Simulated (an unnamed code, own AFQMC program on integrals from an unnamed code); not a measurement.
# CH₂Ge (singlet): quantum Monte Carlo beside coupled cluster at distance Ge1–C2 = 3.709 Å, cc-pVDZ

How near does AFQMC come to the top of the ladder for CH₂Ge (singlet)?

The runs use the unnamed code, Gaussian basis, and an in-house AFQMC program on its integrals; all values are calculated; cc-pVDZ, frozen cores.

Plan: PBE (unrestricted); r2SCAN (unrestricted); PBE0 (unrestricted); B3LYP (unrestricted); wB97M-V (unrestricted); B2PLYP (unrestricted); CCSD(T) on RHF; CCSDT(Q) on RHF; Phaseless AFQMC, CISD trial on RHF; UHF; CCSD(T) on UHF; CCSDT(Q) on UHF.

7 further runs of the same task are left out: 7 that didn't finish.

**1. What is computed**

The geometry derives from a PBE0/def2-TZVP stationary point (not a proven minimum). One bond is set to the value named and the two fragments are kept rigid. No spin-orbit coupling is included. The filled d shell of Ge may be among the frozen orbitals whatever the setting's name suggests; the logs give the count.

4 atoms, charge 0, spin multiplicity 1.

Atoms are counted from 1 here; the program's logs count them from 0.

Bond lengths: Ge1–H3 1.526 Å, C2–H4 1.081 Å.

As a file:

```xyz
4
charge 0, multiplicity 1
Ge    0.0000   -0.4005    1.7978
C     0.0000    0.1205   -1.8744
H     0.0000    0.6262    2.9261
H     0.0000   -0.3462   -2.8495
```

**2. PBE (unrestricted)**

The input, in.yaml:

```yaml
crystal:
  periodic: [false, false, false]
  atoms:
    - {symbol: Ge, position_ang: [0.000000, -0.400505, 1.797780]}
    - {symbol: C, position_ang: [0.000000, 0.120487, -1.874446]}
    - {symbol: H, position_ang: [0.000000, 0.626174, 2.926139]}
    - {symbol: H, position_ang: [0.000000, -0.346156, -2.849473]}
basis:
  gaussian: {orbitals: cc-pVDZ}
magnetization: {spin_polarized: true, initial_magnetization: 0}
hamiltonian: {xc: {name: PBE}}
output: {orbitals: {seedname: orbitals}}
```

The run is started by

```sh
> dft run in.yaml --threads 1 --pin off --events-out ev --progress --plain --max-ram 1382MiB
```

The program printed:

```text
Functional definition: PBE
  name "PBE"
  cite "Perdew, Burke & Ernzerhof, Phys. Rev. Lett. 77, 3865 (1996) doi:10.1103/PhysRevLett.77.3865"
  parent pbe
  parameter kappa = 0.804
  parameter beta = 0.06672455060314922
  exchange = pbe_x(kappa = kappa, mu = beta*pi^2/3)
  correlation = pbe_c(beta = beta)
671 factors; their error is unknown
mean field evaluation 1: about -57557.9211 eV, gradient 2.9e1 eV
mean field evaluation 2: about -57474.8624 eV, gradient 6.1e1 eV
mean field evaluation 4: about -57517.8543 eV, gradient 6.0e1 eV
mean field evaluation 8: about -57562.1528 eV, gradient 1.5e1 eV
mean field evaluation 16: about -57568.2318 eV, gradient 1.6e0 eV
mean field evaluation 32: about -57568.4004 eV, gradient 4.0e-5 eV
mean field evaluation 64: about -57568.3992 eV, gradient 3.1e-2 eV
mean field evaluation 96: about -57568.1936 eV, gradient 1.6e0 eV
mean field evaluation 128: about -57568.3740 eV, gradient 6.4e-1 eV
mean field evaluation 160: about -57568.3959 eV, gradient 3.0e-1 eV
mean field evaluation 192: about -57568.1933 eV, gradient 9.2e-1 eV
mean field evaluation 224: about -57568.2282 eV, gradient 8.0e-1 eV
mean field evaluation 256: about -57568.3989 eV, gradient 1.6e-1 eV
mean field evaluation 288: about -57558.4997 eV, gradient 1.8e1 eV
mean field evaluation 320: about -57567.9515 eV, gradient 2.9e0 eV
mean field evaluation 352: about -57568.4000 eV, gradient 2.0e-2 eV
mean field -57568.40037881 eV, -2115.5996926581 hartree, gradient 3.5e-6 eV, S^2 1.005580; 21 other end points of the search recorded, 0 dependent functions left out
reference -57568.40041014 eV, -2115.5996938095 hartree; 20, 20 occupied and 31, 31 virtual orbitals, 671 factors
Total energy: -57568.40041014 eV, -2115.5996938095 hartree
```

It took 27 s on 1 thread of Arm Neoverse V2, shared host.

From the report: ⟨S²⟩ of the determinant 1.006 (pure singlet: 0.00). The determinant is far from a pure spin state, so its energy mixes those of several spin states (harmless only where they are near-degenerate, as at dissociation).

**3. r2SCAN (unrestricted)**

in.yaml, as its differences from that of step 2:

```diff
@@ -10,3 +10,2 @@
 magnetization: {spin_polarized: true, initial_magnetization: 0}
-hamiltonian: {xc: {name: PBE}}
-output: {orbitals: {seedname: orbitals}}
+hamiltonian: {xc: {name: r2SCAN}}
```

Launched as before.

The program printed, cut to the lines that bear on the results:

```text
Functional definition: r2SCAN
  name "r2SCAN"
  cite "Furness, Kaplan, Ning, Perdew & Sun, J. Phys. Chem. Lett. 11, 8208 (2020) doi:10.1021/acs.jpclett.0c02405"
  cite "Furness, Kaplan, Ning, Perdew & Sun, J. Phys. Chem. Lett. 11, 9248 (2020) doi:10.1021/acs.jpclett.0c03077"
  parent r2scan
[...]
671 factors; their error is unknown
[...]
mean field -57577.50722100 eV, -2115.9343629356 hartree, gradient 5.4e-6 eV, S^2 1.304131; 22 other end points of the search recorded, 0 dependent functions left out
reference -57577.50723146 eV, -2115.9343633201 hartree; 20, 20 occupied and 31, 31 virtual orbitals, 671 factors
Total energy: -57577.50723146 eV, -2115.9343633201 hartree
```

Run time: 68 s. Hardware: 1 thread of Arm Neoverse V2, shared host.

From the report: ⟨S²⟩ of the determinant 1.304 (pure singlet: 0.00). The determinant is far from a pure spin state, so its energy mixes those of several spin states (harmless only where they are near-degenerate, as at dissociation).

**4. PBE0 (unrestricted)**

in.yaml, as its differences from that of step 3:

```diff
@@ -10,2 +10,3 @@
 magnetization: {spin_polarized: true, initial_magnetization: 0}
-hamiltonian: {xc: {name: r2SCAN}}
+hamiltonian: {xc: {name: PBE0}}
+output: {orbitals: {seedname: orbitals}}
```

Launched as before.

The program printed, cut to the lines that bear on the results:

```text
Functional definition: PBE0
  name "PBE0"
  cite "Adamo & Barone, J. Chem. Phys. 110, 6158 (1999) doi:10.1063/1.478522"
  cite "Perdew, Burke & Ernzerhof, Phys. Rev. Lett. 77, 3865 (1996) doi:10.1103/PhysRevLett.77.3865"
  parent pbe
[...]
548 factors; integrals over basis functions are off by at most 1.2e-3 eV
[...]
mean field -57570.06244455 eV, -2115.6607724473 hartree, gradient 3.8e-6 eV, S^2 1.134244; 11 other end points of the search recorded, 0 dependent functions left out
reference -57570.06246892 eV, -2115.6607733431 hartree; 20, 20 occupied and 31, 31 virtual orbitals, 548 factors
Total energy: -57570.06246892 eV, -2115.6607733431 hartree
```

It took 19 s on 1 thread of Arm Neoverse V2, shared host.

From the report: ⟨S²⟩ of the determinant 1.134 (pure singlet: 0.00). The determinant is far from a pure spin state, so its energy mixes those of several spin states (harmless only where they are near-degenerate, as at dissociation).

**5. B3LYP (unrestricted)**

in.yaml, as its differences from that of step 4:

```diff
@@ -10,3 +10,2 @@
 magnetization: {spin_polarized: true, initial_magnetization: 0}
-hamiltonian: {xc: {name: PBE0}}
-output: {orbitals: {seedname: orbitals}}
+hamiltonian: {xc: {name: B3LYP}}
```

Same command.

The program printed, cut to the lines that bear on the results:

```text
Functional definition: B3LYP
  name "B3LYP"
  cite "Stephens, Devlin, Chabalowski & Frisch, J. Phys. Chem. 98, 11623 (1994) doi:10.1021/j100096a001"
  cite "Becke, Phys. Rev. A 38, 3098 (1988) doi:10.1103/PhysRevA.38.3098"
  cite "Lee, Yang & Parr, Phys. Rev. B 37, 785 (1988) doi:10.1103/PhysRevB.37.785"
  cite "Vosko, Wilk & Nusair, Can. J. Phys. 58, 1200 (1980) doi:10.1139/p80-159"
[...]
548 factors; integrals over basis functions are off by at most 1.2e-3 eV
[...]
mean field -57580.16493008 eV, -2116.0320319427 hartree, gradient 5.6e-6 eV, S^2 1.001281; 25 other end points of the search recorded, 0 dependent functions left out
reference -57580.16514442 eV, -2116.0320398198 hartree; 20, 20 occupied and 31, 31 virtual orbitals, 548 factors
Total energy: -57580.16514442 eV, -2116.0320398198 hartree
```

Wall time 35 s (1 thread of Arm Neoverse V2, shared host).

From the report: ⟨S²⟩ of the determinant 1.001 (pure singlet: 0.00). The determinant is far from a pure spin state, so its energy mixes those of several spin states (harmless only where they are near-degenerate, as at dissociation).

**6. wB97M-V (unrestricted)**

in.yaml, as its differences from that of step 5:

```diff
@@ -10,2 +10,3 @@
 magnetization: {spin_polarized: true, initial_magnetization: 0}
-hamiltonian: {xc: {name: B3LYP}}
+hamiltonian: {xc: {name: wB97M-V}}
+output: {orbitals: {seedname: orbitals}}
```

Launched as before.

The program printed, cut to the lines that bear on the results:

```text
Functional definition: wB97M-V
  name "wB97M-V"
  cite "Mardirossian & Head-Gordon, J. Chem. Phys. 144, 214110 (2016) doi:10.1063/1.4952647"
  cite "Becke, J. Chem. Phys. 107, 8554 (1997) doi:10.1063/1.475007"
  cite "Vydrov & Van Voorhis, J. Chem. Phys. 133, 244103 (2010) doi:10.1063/1.3521275"
  # Of w^i u^j: cxij and so on, Table III.
[...]
  gx(w, u) = 1 - cx + cx01*u + cx10*w
  gss(w, u) = css00 + css04*u^4 + css10*w + css20*w^2 + css43*w^4*u^3
  gos(w, u) = cos00 + cos10*w + (cos20 + cos21*u)*w^2 + (cos60 + cos61*u)*w^6
[...]
      + integral(e_c_pw_mod_opposite_spin*gos(b97_w_opposite, b97_u_opposite)) + vv10(b, c)
548 factors; integrals over basis functions are off by at most 1.2e-3 eV
161 factors; integrals over basis functions are off by at most 2.4e-5 eV
[...]
mean field -57575.00089402 eV, -2115.8422571181 hartree, gradient 4.7e-6 eV, S^2 0.999870; 6 other end points of the search recorded, 0 dependent functions left out
reference -57575.00092914 eV, -2115.8422584084 hartree; 20, 20 occupied and 31, 31 virtual orbitals, 548 factors
Total energy: -57575.00092914 eV, -2115.8422584084 hartree
```

Run time: 29 s. Hardware: 1 thread of Arm Neoverse V2, shared host.

From the report: ⟨S²⟩ of the determinant 1.000 (pure singlet: 0.00). The determinant is far from a pure spin state, so its energy mixes those of several spin states (harmless only where they are near-degenerate, as at dissociation).

**7. B2PLYP (unrestricted)**

in.yaml, as its differences from that of step 6:

```diff
@@ -10,3 +10,3 @@
 magnetization: {spin_polarized: true, initial_magnetization: 0}
-hamiltonian: {xc: {name: wB97M-V}}
-output: {orbitals: {seedname: orbitals}}
+hamiltonian: {xc: {name: B2PLYP}}
+correlation: {electrons: outside_noble_gas}
```

Same command.

The program printed, cut to the lines that bear on the results:

```text
Functional definition: B2PLYP
  name "B2PLYP"
  cite "Grimme, J. Chem. Phys. 124, 034108 (2006) doi:10.1063/1.2148954"
  cite "Becke, Phys. Rev. A 38, 3098 (1988) doi:10.1103/PhysRevA.38.3098"
  cite "Lee, Yang & Parr, Phys. Rev. B 37, 785 (1988) doi:10.1103/PhysRevB.37.785"
[...]
548 factors; integrals over basis functions are off by at most 1.2e-3 eV
[...]
mean field -57564.91826193 eV, -2115.4717272228 hartree, gradient 2.7e-6 eV, S^2 1.115383; 12 other end points of the search recorded, 0 dependent functions left out
15 core orbitals not correlated: weight in the atoms' cores, before any rotation towards them, 0.999 or more for the frozen orbitals, at most 0.000 for the correlated occupied ones
reference -57564.91840022 eV, -2115.4717323049 hartree; 5, 5 occupied and 31, 31 virtual orbitals, 548 factors
second order -4.72225658 eV of doubles, -0.00000000 eV of singles
Total energy: -57566.19340949 eV, -2115.5185880315 hartree
```

It took 17 s on 1 thread of Arm Neoverse V2, shared host.

From the report: ⟨S²⟩ of the determinant 1.115 (pure singlet: 0.00). The determinant is far from a pure spin state, so its energy mixes those of several spin states (harmless only where they are near-degenerate, as at dissociation).

**8. CCSD(T) on RHF**

in.yaml, as its differences from that of step 7:

```diff
@@ -9,4 +9,3 @@
   gaussian: {orbitals: cc-pVDZ}
-magnetization: {spin_polarized: true, initial_magnetization: 0}
-hamiltonian: {xc: {name: B2PLYP}}
-correlation: {electrons: outside_noble_gas}
+magnetization: {spin_polarized: false}
+correlation: {method: ccsd_t, electrons: outside_noble_gas, hamiltonian_folder: ham}
```

The command is unchanged.

The program printed, cut to the lines that bear on the results:

```text
Functional definition: HF
  name "HF"
  cite "Fock, Z. Phys. 61, 126 (1930) doi:10.1007/BF01340294"
  parent pbe
[...]
548 factors; integrals over basis functions are off by at most 1.2e-3 eV
[...]
mean field -57524.90569814 eV, -2114.0012926250 hartree, gradient 1.1e-6 eV, S^2 0.000000; 16 other end points of the search recorded, 0 dependent functions left out; unrestricted orbitals would lower it
[...]
determinant -57524.90569814 eV, -2114.0012926250 hartree, with singles and doubles -57532.34335330 eV, -2114.2746214107 hartree
determinant -57524.77081995 eV, -2113.9963359432 hartree, with singles and doubles -57532.39174497 eV, -2114.2763997718 hartree
determinant -57524.01496283 eV, -2113.9685587064 hartree, with singles and doubles -57531.94048902 eV, -2114.2598164217 hartree
determinant -57523.96246452 eV, -2113.9666294291 hartree, with singles and doubles -57531.76029857 eV, -2114.2531945447 hartree
[...]
determinant -57524.77081995 eV, -2113.9963359432 hartree, with singles and doubles -57533.00535718 eV, -2114.2989496046 hartree
determinant -57524.01496283 eV, -2113.9685587064 hartree, with singles and doubles -57532.91885521 eV, -2114.2957707161 hartree
unrestricted determinant -57528.63170044 eV, -2114.1382206842 hartree, S^2 1.3368
15 core orbitals not correlated: weight in the atoms' cores, before any rotation towards them, 1.000 or more for the frozen orbitals, at most 0.000 for the correlated occupied ones
reference -57524.77081995 eV, -2113.9963359432 hartree; 5, 5 occupied and 31, 31 virtual orbitals, 548 factors
second order -6.54930850 eV of doubles, -0.00000000 eV of singles
cycle   1  -6.08569945 eV  change    -1.6e0 eV  update   1.5e-1
[...]
cycle  23  -8.23454105 eV  change   -1.1e-6 eV  update   2.3e-6
perturbative correction -1.00919862 eV, -0.0370873651 hartree
WARN: these amplitudes may be one of several solutions (largest doubles amplitude 0.77, level shift 6.82 eV)
Total energy: -57534.01455962 eV, -2114.3360371103 hartree
```

Run time: 16 s. Hardware: 1 thread of Arm Neoverse V2, shared host.

From the report: correlation -9.2437 eV; T1 0.066; largest double amplitude 0.77. The report flags that the cluster equations may have other roots.

This run also writes the integrals to the folder ham.

(Continued in part 2 of 2.)
